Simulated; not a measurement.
# TiO2(110) (I4_1/amd bulk, slab 6 Å thick) with one adsorbed CH4 per surface cell: relaxation and tunnelling images

The task: relax TiO2(110) (I4_1/amd bulk, slab 6 Å thick) with one adsorbed CH4 per surface cell and compute the vacuum tail of its states by energy, as an STM tip samples it, and see how charge moves on adsorption.

Method: DFT PBE+D3(BJ), scalar-relativistic, plane waves, PAW.

## 1. Starting point

It takes space group P1 (No. 1, triclinic). Conventional cell: a = 5.353 Å, b = 5.458 Å, c = 25.602 Å, α = 90.00°, β = 90.00°, γ = 119.36°. Ti (site symmetry 1) has 4 O at 1.94 to 1.97 Å as nearest neighbours. O (site symmetry 1) is surrounded by 2 Ti at 1.94 to 1.97 Å. Ti (site symmetry 1) has 6 O at 1.94 to 1.97 Å as nearest neighbours. O (site symmetry 1) is surrounded by 3 Ti at 1.94 to 1.97 Å. Only part of the 20 independent sites is listed.

Coordinates:

```
CELL_PARAMETERS angstrom
5.35280 0.00000 0.00000
-2.67640 4.75700 0.00000
0.00000 0.00000 25.60250
ATOMIC_POSITIONS crystal
Ti 0.50000 0.00000 0.33200
O 0.29340 0.58680 0.33200
O 0.70660 0.41320 0.33200
Ti 0.00000 0.50000 0.38427
O 0.79340 0.08680 0.38427
O 0.20660 0.91320 0.38427
Ti 0.00000 0.00000 0.43654
O 0.79340 0.58680 0.43654
O 0.20660 0.41320 0.43654
Ti 0.50000 0.50000 0.48880
O 0.29340 0.08680 0.48880
O 0.70660 0.91320 0.48880
Ti 0.50000 0.00000 0.54107
O 0.29340 0.58680 0.54107
O 0.70660 0.41320 0.54107
H 0.00000 0.50000 0.61138
C 0.00000 0.50000 0.65395
H 0.01886 0.32124 0.66800
H 0.18089 0.69485 0.66800
H 0.80026 0.48390 0.66800
```

Slab cut from the bulk at the bulk's listed lattice constants, lower half held.

## 2. Relaxing the atoms

input.yaml

```yaml
crystal:
  lattice:
    - [5.35279833, 0.0, 0.0]
    - [-2.67639917, 4.757, 0.0]
    - [0.0, 0.0, 25.6024981246]
  atoms:
    - { symbol: Ti, position: [0.5, 0.0, 0.3319988526], spin: 1.0 }
    - { symbol: O, position: [0.2934, 0.5868, 0.3319988526] }
    - { symbol: O, position: [0.7066, 0.4132, 0.3319988526] }
    - { symbol: Ti, position: [0.0, 0.5, 0.3842671667], spin: 1.0 }
    - { symbol: O, position: [0.7934, 0.0868, 0.3842671667] }
    - { symbol: O, position: [0.2066, 0.9132, 0.3842671667] }
    - { symbol: Ti, position: [0.0, 0.0, 0.4365354899], spin: 1.0 }
    - { symbol: O, position: [0.7934, 0.5868, 0.4365354899] }
    - { symbol: O, position: [0.2066, 0.4132, 0.4365354899] }
    - { symbol: Ti, position: [0.5, 0.5, 0.4888038132], spin: 1.0 }
    - { symbol: O, position: [0.2934, 0.0868, 0.4888038132] }
    - { symbol: O, position: [0.7066, 0.9132, 0.4888038132] }
    - { symbol: Ti, position: [0.5, 0.0, 0.5410721273], spin: 1.0 }
    - { symbol: O, position: [0.2934, 0.5868, 0.5410721273] }
    - { symbol: O, position: [0.7066, 0.4132, 0.5410721273] }
    - { symbol: H, position: [0.0, 0.5, 0.6113777667] }
    - { symbol: C, position: [0.0, 0.5, 0.6539517372] }
    - { symbol: H, position: [0.0188593741, 0.3212436618, 0.6680011474] }
    - { symbol: H, position: [0.1808851632, 0.6948548095, 0.6680011474] }
    - { symbol: H, position: [0.8002554627, 0.4839015287, 0.6680011474] }
basis:
  ecutwfc: 600.0
  fft_grid_basis: typed
kpoints:
  mp_grid: { grid: [6, 6, 1] }
hamiltonian:
  xc: pbe
  dispersion: d3bj
  pseudopotentials: { kind: paw }
scf:
  occupations: { method: gaussian, width: 0.05 }
output:
  forces: true
  eigenvalues: true
  populations: true
efield:
  axis: 3
  dipole_correction: true
  ramp_width: 0.04
magnetization:
  spin_polarized: true
relax:
  adjacent_minimum: "off"
  f_tol: 0.04
  max_steps: 40
  constraints: [{ sites: [0, 1, 2, 3, 4, 5] }]
```

Started as:

```
dft run input.yaml --threads 4 --pin off --max-ram 8847MiB --backend cpu --events-out ev --progress --plain --runs-dir out
```

The log of the run:

```text
Warning: RAYON_NUM_THREADS=4 ignored (pool sized by the plan → 4); use --threads N
Engine: dft, x86_64-unknown-linux-gnu
Pseudopotentials: kind: paw
Pseudopotential: Ti, paw, valence charge 12, recommended cutoff 420 eV (normal), Ti.paw
Pseudopotential: O, paw, valence charge 6, recommended cutoff 420 eV (normal), O.paw
Pseudopotential: H, paw, valence charge 1, recommended cutoff 420 eV (normal), H.paw
Pseudopotential: C, paw, valence charge 4, recommended cutoff 420 eV (normal), C.paw
Functional definition: PBE
  parameter kappa = 0.804
  parameter beta = 0.06672455060314922
  exchange = pbe_x(kappa = kappa, mu = beta*pi^2/3)
  correlation = pbe_c(beta = beta)
Crystal: 20 atoms, lattice volume = 651.923 Å³
Basis set: ecut = 600 eV, 21767 PW (Γ), exchange–correlation on 90×90×432 points (8 copies of the dense FFT grid, shifted against one another)
Bands: 87, of which v1, the nominal top of the filled ones, is band 64 counted from 1 (63 counted from 0)
Symmetry: 1 space group operations
k-points: 20 of 36 (time reversal used)
Non-local potential: Ti, projectors of the file, l = 0: 3, l = 1: 2, l = 2: 3, l = 3: 1
Non-local potential: O, projectors of the file, l = 0: 2, l = 1: 2, l = 2: 1
Non-local potential: H, projectors of the file, l = 0: 2, l = 1: 1
Non-local potential: C, projectors of the file, l = 0: 2, l = 1: 2, l = 2: 1
PAW form: soft (Blöchl's): semilocal exchange-correlation on the pseudo side does not see the compensation charge
PAW one-centre angular grid: Ti, 590 points (default); XC on 64 Gauss nodes
PAW one-centre angular grid: O, 110 points (default); XC on 64 Gauss nodes
PAW one-centre angular grid: H, 110 points (default); XC on 64 Gauss nodes
PAW one-centre angular grid: C, 110 points (default); XC on 64 Gauss nodes
Starting moments: Σ|m| = 5 μB on 5 of 20 sites
Initial wavefunctions: pseudopotential atomic-orbital guess
Functional: x = pbe(κ = 0.804, μ = 0.2195149727645171), c = pbe(β = 0.06672455060314922)
SCF iter   1: F=—  HF=-18533.334889 eV  |F-HF|=—  |Δ(HF+E_count)|=         —  Δρ=6.73e-2 (↑6.73e-2 ↓5.68e-2)  dr2=1.10e2  dr2_m=1.99e0  M=0.000 μB ∫|m|=1.181 μB  β_m=0.30  ethr=3.10e-3  p=-0.000 e·Å  D=-4.61e-8 V/Å  ΔV_dip=0.00 eV  dr2_dipole=4.09e-4  V_vac-E_F(+/−)=9.60/9.60 eV  ⟨swp⟩=7.2  Hψ=14700  notcnv=0  defer=3
Mixer restart at iter 1: flushing history
efield: sawtooth ramp at fractional position 0.9800 (placed from the atoms, in the widest stretch of the axis that holds none; the zero of the levels goes with the place), width 0.0400; the density the first Hamiltonian is built on has a dipole p = -0.000 e·Å; the dipole correction subtracts the counter field D = -4.61e-8 V/Å, which shifts the + side's vacuum level by +0.00 eV against the − side's; the planar-averaged density in the ramp window peaks in size at 2.8e-7 e/Å³
preconditioner: auto → Resta (q_TF=auto, 2.080 Å⁻¹)  ε∞=2.2  [insulator: Δε(μ)=4.015 eV  Ē_g=12.508 eV  σ=0.050 eV  W_gap=1.00  n_scr=94 (ndim 8)  ℏωp=13.6 eV  f_vac=0.584  D(μ)=0.00/eV (n_scr^D=0)  ε∞_Penn≈2.2  vacuum switching on, ρ_ref=1.1e-2 e/Å³]
spin=Collinear: Resta preconditioning applied to the charge; magnetization (m = ρ↑ − ρ↓) channel mixes plain (no charge-response kernel on spin).
SCF iter   2: F=—  HF=-18506.820140 eV  |F-HF|=—  |Δ(HF+E_count)|=    2.65e1  Δρ=2.24e-2 (↑2.24e-2 ↓1.96e-2)  dr2=9.76e0  dr2_m=8.22e-1  M=0.000 μB ∫|m|=1.676 μB  β_m=0.30  ethr=3.10e-3  p=-0.024 e·Å  D=-6.75e-3 V/Å  ΔV_dip=0.17 eV  dr2_dipole=3.49e-4  V_vac-E_F(+/−)=7.24/7.07 eV  ⟨swp⟩=4.0  Hψ=8655  notcnv=0  defer=624  κ⁻¹=1.0e0(r=1)
SCF iter   3: F=—  HF=-18504.567041 eV  |F-HF|=—  |Δ(HF+E_count)|=    2.25e0  Δρ=1.51e-2 (↑1.37e-2 ↓1.51e-2)  dr2=2.72e0  dr2_m=3.53e-1  M=0.000 μB ∫|m|=1.502 μB  β_m=0.30  ethr=3.10e-3  p=-0.042 e·Å  D=-1.17e-2 V/Å  ΔV_dip=0.30 eV  dr2_dipole=5.08e-5  V_vac-E_F(+/−)=6.21/5.91 eV  ⟨swp⟩=2.4  Hψ=5721  notcnv=0  defer=614  κ⁻¹=2.1e-2(r=2)
SCF iter   4: F=—  HF=-18505.249774 eV  |F-HF|=—  |Δ(HF+E_count)|=   6.83e-1  Δρ=7.01e-3 (↑6.86e-3 ↓7.01e-3)  dr2=6.61e-1  dr2_m=1.21e-1  M=0.000 μB ∫|m|=1.106 μB  β_m=0.30  ethr=2.12e-3  p=-0.054 e·Å  D=-1.49e-2 V/Å  ΔV_dip=0.38 eV  dr2_dipole=2.79e-5  V_vac-E_F(+/−)=5.64/5.26 eV  ⟨swp⟩=3.6  Hψ=5375  notcnv=0  defer=614
density mixer auto → msr1: gapped (density of states about μ 0.10 of a free-electron gas's, 94 screened modes)
SCF iter   5: F=—  HF=-18505.521904 eV  |F-HF|=—  |Δ(HF+E_count)|=   2.72e-1  Δρ=3.02e-3 (↑2.47e-3 ↓3.02e-3)  dr2=7.92e-2  dr2_m=2.70e-2  M=0.000 μB ∫|m|=0.682 μB  β_m=0.49  ethr=5.16e-4  p=-0.067 e·Å  D=-1.86e-2 V/Å  ΔV_dip=0.48 eV  dr2_dipole=1.94e-5  V_vac-E_F(+/−)=5.00/4.53 eV  ⟨swp⟩=3.7  Hψ=6031  notcnv=0  defer=614
SCF iter   6: F=—  HF=-18505.577974 eV  |F-HF|=—  |Δ(HF+E_count)|=         —  Δρ=1.92e-3 (↑1.92e-3 ↓1.59e-3)  dr2=9.52e-3  dr2_m=1.59e-2  M=0.000 μB ∫|m|=0.278 μB  β_m=0.49  ethr=6.19e-5  p=-0.063 e·Å  D=-1.75e-2 V/Å  ΔV_dip=0.45 eV  dr2_dipole=1.11e-4  V_vac-E_F(+/−)=4.87/4.42 eV  ⟨swp⟩=2.1  Hψ=5149  notcnv=0  defer=614
SCF iter   7: F=—  HF=-18505.581297 eV  |F-HF|=—  |Δ(HF+E_count)|=   3.32e-3  Δρ=1.12e-3 (↑1.12e-3 ↓9.81e-4)  dr2=2.37e-3  dr2_m=5.79e-3  M=0.000 μB ∫|m|=0.177 μB  β_m=0.70  ethr=7.44e-6  p=-0.070 e·Å  D=-1.94e-2 V/Å  ΔV_dip=0.50 eV  dr2_dipole=5.69e-5  V_vac-E_F(+/−)=4.86/4.37 eV  ⟨swp⟩=2.1  Hψ=5973  notcnv=0  defer=619
SCF iter   8: F=—  HF=-18505.585397 eV  |F-HF|=—  |Δ(HF+E_count)|=   4.10e-3  Δρ=8.57e-4 (↑8.57e-4 ↓7.25e-4)  dr2=1.12e-2  dr2_m=1.56e-3  M=0.000 μB ∫|m|=0.092 μB  β_m=0.64  ethr=1.85e-6  p=-0.060 e·Å  D=-1.68e-2 V/Å  ΔV_dip=0.43 eV  dr2_dipole=5.60e-4  V_vac-E_F(+/−)=4.82/4.39 eV  ⟨swp⟩=2.0  Hψ=5538  notcnv=0  defer=619
SCF iter   9: F=—  HF=-18505.584525 eV  |F-HF|=—  |Δ(HF+E_count)|=   8.71e-4  Δρ=2.80e-4 (↑2.80e-4 ↓2.37e-4)  dr2=1.40e-3  dr2_m=1.37e-4  M=0.000 μB ∫|m|=0.028 μB  β_m=0.56  ethr=1.85e-6  p=-0.070 e·Å  D=-1.95e-2 V/Å  ΔV_dip=0.50 eV  dr2_dipole=6.11e-5  V_vac-E_F(+/−)=4.86/4.36 eV  ⟨swp⟩=2.0  Hψ=5467  notcnv=0  defer=619
SCF iter  10: F=—  HF=-18505.584396 eV  |F-HF|=—  |Δ(HF+E_count)|=   1.29e-4  Δρ=1.18e-4 (↑1.05e-4 ↓1.18e-4)  dr2=1.28e-4  dr2_m=4.36e-5  M=0.000 μB ∫|m|=0.015 μB  β_m=0.64  ethr=1.09e-6  p=-0.067 e·Å  D=-1.87e-2 V/Å  ΔV_dip=0.48 eV  dr2_dipole=3.05e-6  V_vac-E_F(+/−)=4.85/4.37 eV  ⟨swp⟩=2.0  Hψ=4849  notcnv=0  defer=619
SCF iter  11: F=—  HF=-18505.584412 eV  |F-HF|=—  |Δ(HF+E_count)|=   1.64e-5  Δρ=5.56e-5 (↑3.67e-5 ↓5.56e-5)  dr2=5.24e-5  dr2_m=2.99e-6  M=0.000 μB ∫|m|=0.003 μB  β_m=0.54  ethr=9.98e-8  p=-0.068 e·Å  D=-1.89e-2 V/Å  ΔV_dip=0.48 eV  dr2_dipole=3.39e-7  V_vac-E_F(+/−)=4.85/4.37 eV  ⟨swp⟩=2.0  Hψ=5042  notcnv=0  defer=619
SCF iter  12: F=—  HF=-18505.584411 eV  |F-HF|=—  |Δ(HF+E_count)|=   9.44e-7  Δρ=2.10e-5 (↑2.10e-5 ↓9.68e-6)  dr2=3.79e-6  dr2_m=7.23e-7  M=0.000 μB ∫|m|=0.002 μB  β_m=0.62  ethr=4.10e-8  p=-0.068 e·Å  D=-1.88e-2 V/Å  ΔV_dip=0.48 eV  dr2_dipole=1.76e-10  V_vac-E_F(+/−)=4.85/4.37 eV  ⟨swp⟩=2.0  Hψ=4769  notcnv=0  defer=619
iter 13 did not close the SCF: its close was put off for a magnetic moment that had not settled (scf_convergence_deferred on its scf_iter line)
SCF iter  13: F=-18505.584407 eV  HF=-18505.584415 eV  |F-HF|=8.11e-6  |Δ(HF+E_count)|=   3.80e-6  Δρ=2.07e-5 (↑1.16e-5 ↓2.07e-5)  dr2=9.04e-6  dr2_m=2.21e-7  M=0.000 μB ∫|m|=0.001 μB  β_m=0.62  ethr=2.96e-9  p=-0.068 e·Å  D=-1.88e-2 V/Å  ΔV_dip=0.48 eV  dr2_dipole=1.49e-9  V_vac-E_F(+/−)=4.85/4.37 eV  ⟨swp⟩=11.0  Hψ=18451  notcnv=0
iter 14 did not close the SCF: its close was put off for a magnetic moment that had not settled (scf_convergence_deferred on its scf_iter line)
SCF iter  14: F=-18505.584414 eV  HF=-18505.584414 eV  |F-HF|=3.38e-8  |Δ(HF+E_count)|=   1.01e-6  Δρ=5.17e-6 (↑5.17e-6 ↓3.97e-6)  dr2=1.92e-7  dr2_m=8.15e-8  M=0.000 μB ∫|m|=0.001 μB  β_m=0.72  ethr=2.96e-9  p=-0.068 e·Å  D=-1.88e-2 V/Å  ΔV_dip=0.48 eV  dr2_dipole=2.77e-9  V_vac-E_F(+/−)=4.85/4.37 eV  ⟨swp⟩=2.2  Hψ=10360  notcnv=0
SCF iter  15: F=-18505.584414 eV  HF=-18505.584414 eV  |F-HF|=3.49e-7  |Δ(HF+E_count)|=   1.33e-7  Δρ=3.81e-6 (↑3.81e-6 ↓3.06e-6)  dr2=3.79e-7  dr2_m=9.57e-9  M=0.000 μB ∫|m|=0.000 μB  ethr=1.50e-10  p=-0.068 e·Å  D=-1.88e-2 V/Å  ΔV_dip=0.48 eV  dr2_dipole=1.83e-9  V_vac-E_F(+/−)=4.85/4.37 eV  ⟨swp⟩=2.0  Hψ=10759  notcnv=0
WARN: the starting moments were not kept: the SCF closed with an absolute magnetisation of 1.8e-4 μB, where they sum to 5 μB in size (5 sites). That is at most 0.1 of that sum. Measured as dr2_m measures the in/out step, that magnetisation stands 3.2e-9 eV from none, at or under the dr2_threshold of 4.0e-5 eV: it is no larger than a step whose dr2_m would equal this threshold. The system may hold no moment; this SCF shows only that its start led to no more than that. To try another start: raise the starting moments (crystal.atoms[].spin, magnetization.per_species, magnetization.initial_magnetization, or on a non-collinear deck that types none of these the spinor_matrix: blocks that start its atoms; where the total moment is fixed, keep their sum and leave initial_magnetization as it is; typed ones take the place of any that the run laid by itself, positive ones on a crystal's lanthanoids without a Hubbard term where scf.initial_density.shell_occupations: [] is typed) or, if the notice of its spin-set hold's release reads "site moments contracting" or "site moments show no strong build", lengthen the hold (scf.mixing.spin_hold: { on: { confirm: 4 } }). Each may lead to a state that holds a moment. A second SCF, from the converged charge density, with the starting moments and any scf.initial_density.shell_occupations laid on it anew, would have followed, and was not run: the deck does not ask for one (magnetization.retry_lost_moments is false, the default). To let it run, set magnetization.retry_lost_moments: true and run the deck again, where that key's refused combinations let it; where memory then withholds it, that run's warning says so.
SCF 1 converged in 15 iterations: F = -18505.584414 eV  dr2 = 3.79e-7
relax step   1: F+E_penalty+E_count = -18505.58441402 eV  Δ(F+E_penalty+E_count) = +0.000e0 eV  max|allowed force component| = 4.446e0 eV/Å  Δτ_max = 0.0000 Å  (15 SCF iters, dr2 threshold 4.00e-5 eV, accepted)
[... 21 lines left out ...]
relax step   2: F+E_penalty+E_count = -18506.63213700 eV  Δ(F+E_penalty+E_count) = -1.048e0 eV  max|allowed force component| = 1.781e0 eV/Å  Δτ_max = 0.1949 Å  (9 SCF iters, dr2 threshold 1.00e-4 eV, accepted)
[... 33 lines left out ...]
relax step   4: F+E_penalty+E_count = -18506.98943504 eV  Δ(F+E_penalty+E_count) = -3.224e-2 eV  max|allowed force component| = 1.685e-1 eV/Å  Δτ_max = 0.1009 Å  (8 SCF iters, dr2 threshold 3.05e-5 eV, accepted)
[... 28 lines left out ...]
relax step   6: F+E_penalty+E_count = -18506.99209855 eV  Δ(F+E_penalty+E_count) = -4.936e-4 eV  max|allowed force component| = 2.132e-2 eV/Å  Δτ_max = 0.0302 Å  (8 SCF iters, accepted)
SCF converged after 8 iterations
Stability not checked: this state was not tested for a lower state beside it, because the mixer in use, unlike msr1, does not test its closes by its own steps (another_mixer; see scf.mixing.algorithm and scf.lower_state_search)
Magnetization: 0.0000 μB (64.0000 up, 64.0000 down)
Absolute magnetization: 0.0000 μB (∫|ρ↑−ρ↓|, with the PAW one-centre terms)
Spin contamination: 0.0000 ħ² per cell (⟨S²⟩ above its minimum at these occupations)
Per-site moments (μB) at R_I (Å): [(3.685785082810308e-8, 0.7990209627497374), (-7.764332969133712e-9, 0.7990209627497377), (-1.1817827273815512e-8, 0.7990209627497379), (-4.3331825255475104e-8, 0.7990209627497377), (-5.371503916215892e-8, 0.7941696003437431), (-5.648771058944015e-8, 0.7941268007734977), (-1.3683349928867794e-7, 0.793805403210638), (2.441226909956377e-7, 0.8054630194922696), (2.4056022184717894e-7, 0.8053131058466177), (1.1175891326191082e-7, 0.7741854718459517), (1.3950531152366906e-7, 0.7377858522331169), (1.354097513812941e-7, 0.7377530384394286), (8.010789824362262e-8, 0.7377530384394286), (-3.4528701145027536e-7, 0.7622736392824069), (-3.1300242489701257e-7, 0.7622363564484979), (1.1639266322699668e-9, 0.4514862040388448), (-6.753914454775478e-10, 0.4514862040388448), (1.062549705434297e-10, 0.4521033108019623), (6.486635701277543e-10, 0.4521154310329187), (-1.406540849892231e-9, 0.4518942185800109)]
Free energy (F): -18506.992099 eV
Harris-Foulkes:  -18506.992099 eV  (|F-HF|=7.52e-9)
Internal energy: -18506.992099 eV  (E = F + TS)
E sigma→0 (E₀):  -18506.992099 eV
Fermi energy:    -1.437768 eV
Dipole field:    D = -0.067071 V/Å  (p = -0.241641 e·Å, saw-weighted, corrected)
Work function:   Φ+ = 5.9811 eV   Φ− = 4.2640 eV
Levels:          The Fermi level and band energies are counted from a zero that moves with the ramp; work functions are not
--- Per-component energies (eV) ---
  E_band       = -2346.932754
  E_kinetic    = 3250.495999
  E_local      = -128177.533033  (includes V_loc(G=0)·N_el)
  E_nonlocal   = 532.159599
  E_hartree    = 62459.014713
  E_xc         = -1309.854918
  E_vxc        = -1657.286712  (∫ρ·V_xc dr)
  E_paw        = -6908.303650  (= ΣΔE_a)
  E_vpaw       = -1202.388140  (= ΣTr[D̂ρ^β])
  E_aug_tail   = 0.005965  (compensation charges beyond the density's cutoff)
  E_efield     = 0.008104  (sawtooth field / dipole correction)
  E_vefield    = -10.406118  (∫n·V_field dr)
  E_ewald      = 51649.412259
  E_disp       = -2.397136  (pairwise vdW)
  E_smearing   = -0.000000  (= −TS)
  E_closure    = 0.000000  (closes the sum)
  Σ components = -18506.992099   (vs F -18506.992099, Δ=0.00e0)
--- Forces (eV/Å), atoms counted from 1 ---
  atom   1  Ti     0.00027405    -0.00001036     4.62074073
  atom   2  O     -0.20393189     2.16952394    -0.55101406
  atom   3  O      0.20441042    -2.16915476    -0.55078310
  atom   4  Ti    -0.00065950    -0.00063687    -0.86808587
  atom   5  O     -0.73152346    -1.52373813    -1.31706180
  atom   6  O      0.73240824     1.52349713    -1.31790021
  atom   7  Ti     0.00041788    -0.00034294    -0.01415584
  atom   8  O      0.00469445     0.00508966    -0.00914733
  atom   9  O     -0.00469192    -0.00483740    -0.00913852
  atom  10  Ti     0.00063307    -0.00015534     0.02132117
  atom  11  O     -0.00813444     0.00856625     0.00022519
  atom  12  O      0.00727664    -0.00901133     0.00054780
  atom  13  Ti    -0.00011217    -0.00011176    -0.00050627
  atom  14  O      0.00609471    -0.01908286    -0.00199388
  atom  15  O     -0.00634978     0.01958331    -0.00232211
  atom  16  H     -0.00048844     0.00088556    -0.00340251
  atom  17  C      0.00193813    -0.00204646     0.00093472
  atom  18  H     -0.00098271     0.00068499     0.00124303
  atom  19  H      0.00018584     0.00086640     0.00028113
  atom  20  H     -0.00148261     0.00044231     0.00033627
  max |Σ_I F_I| component: 1.19e-4 eV/Å
--- Band table (eV; the first three rows and the last of 40) ---
[... 4 lines left out ...]
--- Relaxed structure (6 steps of the walk, 6 accepted, 0 SCFs on fresh bases) ---
  F+E_penalty+E_count = -18506.99209855 eV   max|allowed force component| = 2.132e-2 eV/Å
  atoms:
    - { symbol: Ti, position: [0.49999999999999994, 0.0, 0.3319988526] }
    - { symbol: O, position: [0.2934, 0.5867999999999999, 0.3319988526] }
    - { symbol: O, position: [0.7065999999999999, 0.41319999999999996, 0.3319988526] }
    - { symbol: Ti, position: [0.0, 0.4999999999999999, 0.38426716669999994] }
    - { symbol: O, position: [0.7934000000000001, 0.08679999999999999, 0.38426716669999994] }
    - { symbol: O, position: [0.20659999999999995, 0.9131999999999999, 0.38426716669999994] }
    - { symbol: Ti, position: [2.802944734716484e-5, 1.819438347681653e-5, 0.4358653661256228] }
    - { symbol: O, position: [0.7961802252968533, 0.5902009499985217, 0.4401810827034506] }
    - { symbol: O, position: [0.20386726704845168, 0.4097585097932622, 0.44018273522710727] }
    - { symbol: Ti, position: [0.5000214672914396, 0.49995340882314493, 0.49837023246121004] }
    - { symbol: O, position: [0.27590126324990816, 0.06550243091483254, 0.48989041264091854] }
    - { symbol: O, position: [0.7241532903135421, 0.9344257529772136, 0.48988616225797116] }
    - { symbol: Ti, position: [0.5000393225175003, -4.4108457110076196e-5, 0.5328657392915471] }
    - { symbol: O, position: [0.32929228470825644, 0.6214034022609641, 0.5485983363244727] }
    - { symbol: O, position: [0.6708424708573082, 0.3785032696344691, 0.5485893993448434] }
    - { symbol: H, position: [-0.0015081766066478153, 0.508211973335121, 0.6310781858362756] }
    - { symbol: C, position: [-0.001904453793643679, 0.5033941576023109, 0.6738169450709981] }
    - { symbol: H, position: [0.014405458233140128, 0.3210622596759864, 0.687232138096155] }
    - { symbol: H, position: [0.18145532697687622, 0.6952755079086429, 0.6889022249769651] }
    - { symbol: H, position: [0.7991140259646612, 0.4888416882385145, 0.688552307830948] }
--- Löwdin populations: 20 sites ---
  site symbol       q [e]    m [muB]
     0     Ti     10.6142     0.0000
     1      O      6.6561    -0.0000
     2      O      6.6560    -0.0000
     3     Ti     10.6696    -0.0000
     4      O      6.5996    -0.0000
     5      O      6.5996    -0.0000
     6     Ti     10.6554    -0.0000
     7      O      6.6794     0.0000
     8      O      6.6794     0.0000
     9     Ti     10.6629     0.0000
    10      O      6.5933     0.0000
    11      O      6.5931     0.0000
    12     Ti     10.6768     0.0000
    13      O      6.6062    -0.0000
    14      O      6.6062    -0.0000
    15      H      0.7949     0.0000
    16      C      4.6658    -0.0000
    17      H      0.7981     0.0000
    18      H      0.7995     0.0000
    19      H      0.7967    -0.0000
  spilling = 0.004666 (of n_electrons = 128.000000)
```

It took 6.3 min on 4 threads of Intel Xeon 6975P-C (Granite Rapids), shared host; peak memory 4.2 GiB.

Step by step:

```csv
step,E - E(step 1) (eV/cell),largest force component (eV/Å)
1,0.0000,4.4462
2,-1.0477,1.7811
3,-1.3728,0.5579
4,-1.4050,0.1685
5,-1.4072,0.0681
6,-1.4077,0.0213
```

Step 1 is the start.

A dipole layer in the vacuum cancels the field that periodic copies would set up if the slab's two faces differ.

Atoms 1, 2, 3, 4, 5, 6 (counted from 1; the input counts from 0) are held at their places.

This gives gap on the mesh 1.64 eV; dipole along +c -0.242 e·Å per cell.

(Continued in part 2 of 4.)
